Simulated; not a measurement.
Geometry optimisation, DFT PBE-D3(BJ), scalar-relativistic, plane waves, PAW.

Input file:

```yaml
crystal:
  lattice:
    - [5.956668, 0.0, 0.0]
    - [2.978334, 5.158625, 0.0]
    - [0.0, 0.0, 17.079498]
  atoms:
    - { symbol: Mg, position: [0.0, 0.0, 0.05854973] }
    - { symbol: O, position: [0.33333324, 0.8333334, 0.12974033] }
    - { symbol: Mg, position: [-4.0e-08, 0.50000004, 0.05854973] }
    - { symbol: O, position: [0.33333328, 0.33333336, 0.12974033] }
    - { symbol: Mg, position: [0.49999996, 0.0, 0.05854973] }
    - { symbol: O, position: [0.8333332, 0.8333334, 0.12974033] }
    - { symbol: Mg, position: [0.49999992, 0.50000004, 0.05854973] }
    - { symbol: O, position: [0.83333324, 0.33333336, 0.12974033] }
    - { symbol: Mg, position: [0.66666656, 0.66666672, 0.20093093] }
    - { symbol: O, position: [-4.0e-08, 0.50000004, 0.27212152] }
    - { symbol: Mg, position: [0.6666666, 0.16666668, 0.20093093] }
    - { symbol: O, position: [0.0, 0.0, 0.27212152] }
    - { symbol: Mg, position: [0.1666666, 0.66666672, 0.20093093] }
    - { symbol: O, position: [0.49999992, 0.50000004, 0.27212152] }
    - { symbol: Mg, position: [0.16666664, 0.16666668, 0.20093093] }
    - { symbol: O, position: [0.49999996, 0.0, 0.27212152] }
    - { symbol: Mg, position: [0.33333328, 0.33333336, 0.34331212] }
    - { symbol: O, position: [0.6666666, 0.16666668, 0.41450272] }
    - { symbol: Mg, position: [0.33333324, 0.8333334, 0.34331212] }
    - { symbol: O, position: [0.66666656, 0.66666672, 0.41450272] }
    - { symbol: Mg, position: [0.83333324, 0.33333336, 0.34331212] }
    - { symbol: O, position: [0.16666664, 0.16666668, 0.41450272] }
    - { symbol: Mg, position: [0.8333332, 0.8333334, 0.34331212] }
    - { symbol: O, position: [0.1666666, 0.66666672, 0.41450272] }
    - { symbol: Si, position: [0.38888885, 0.05555556, 0.49647234], spin: 1.0 }
    - { symbol: H, position: [0.88888883, -0.11111112, 0.4402646] }
    - { symbol: H, position: [0.18440208, 0.33206617, 0.52118033] }
    - { symbol: H, position: [0.316858, -0.14892611, 0.52118033] }
magnetization:
  spin_polarized: true
basis:
  ecutwfc: 420.0
kpoints:
  mp_grid: { grid: [2, 2, 1] }
hamiltonian:
  xc: pbe
  dispersion: d3bj
  pseudopotentials: { kind: paw, paw: { folder: soft_1 } }
scf:
  occupations: { method: gaussian, width: 0.05 }
  lower_state_search: "off"
relax:
  f_tol: 0.03
  max_steps: 60
  adjacent_minimum: "off"
  constraints: [{ sites: [0, 1, 2, 3, 4, 5, 6, 7] }]
```

Run as:

```bash
$ dft run input.yaml --threads 4 --pin off --max-ram 10240MiB --backend cpu --events-out ev --progress --plain --runs-dir out
```

Q: Where does it end, and by what steps?

A: The run converged. Limits of this set-up: coarse k mesh, thin slab, slab without dipole correction, a typed lattice constant that wasn't relaxed here. After 19 steps the energy has fallen by 7.558 eV; H26 moved furthest, 1.68 Å. Parted: Mg23–H26 (1.75 → 2.67 Å). Joined: O18–Si25 (2.50 → 1.71 Å), O20–Si25 (2.50 → 1.78 Å), Mg23–Si25 (3.48 → 2.77 Å), O24–H26 (1.58 → 0.97 Å).

| step | energy less start (eV) | largest force component (eV/Å) | accepted |
| --- | --- | --- | --- |
| 0 | 0.0000 | 4.513 | yes |
| 1 | -2.6537 | 2.527 | yes |
| 2 | -4.4273 | 1.979 | yes |
| 3 | -5.2498 | 3.401 | yes |
| 4 | -6.1992 | 1.791 | yes |
| 5 | -6.7645 | 1.266 | yes |
| 6 | -7.0730 | 0.780 | yes |
| 7 | -7.2676 | 0.513 | yes |
| 8 | -7.3973 | 0.337 | yes |
| 9 | -7.4829 | 0.320 | yes |
| 10 | -7.5166 | 0.153 | yes |
| 11 | -7.5204 | 0.237 | yes |
| 12 | -7.5234 | 0.250 | yes |
| 13 | -7.5344 | 0.242 | yes |
| 14 | -7.5383 | 0.465 | yes |
| 15 | -7.5463 | 0.370 | yes |
| 16 | -7.5509 | 0.169 | yes |
| 17 | -7.5578 | 0.046 | yes |
| 18 | -7.5576 | 0.058 | no |
| 19 | -7.5583 | 0.012 | yes |

```xyz
28
Lattice="5.9567 0.0000 0.0000 2.9783 5.1586 0.0000 0.0000 0.0000 17.0795" Properties=species:S:1:pos:R:3
Mg 0.000 0.000 1.000
O 4.468 4.299 2.216
Mg 1.489 2.579 1.000
O 2.978 1.720 2.216
Mg 2.978 0.000 1.000
O 7.446 4.299 2.216
Mg 4.468 2.579 1.000
O 5.957 1.720 2.216
Mg 5.956 3.416 3.550
O 1.498 2.586 4.660
Mg 4.496 0.871 3.544
O -0.001 -0.027 4.656
Mg 2.978 3.437 3.490
O 4.458 2.586 4.661
Mg 1.460 0.871 3.544
O 2.978 0.010 4.612
Mg 2.976 1.741 5.840
O 4.307 0.749 7.120
Mg 4.437 4.289 5.879
O 5.955 3.722 7.101
Mg 5.953 1.778 6.616
O 1.644 0.750 7.117
Mg 7.473 4.289 5.880
O 2.977 3.414 6.916
Si 2.974 0.115 7.980
H 5.955 -1.882 7.873
H 2.981 1.419 8.957
H 2.959 -0.634 9.307
```

Whether the end is a true minimum wasn't checked by a vibrational analysis.

Time of the run: 3.3 min on 4 threads of Arm Neoverse V2, with other jobs on the host, peak memory 1.5 GiB.
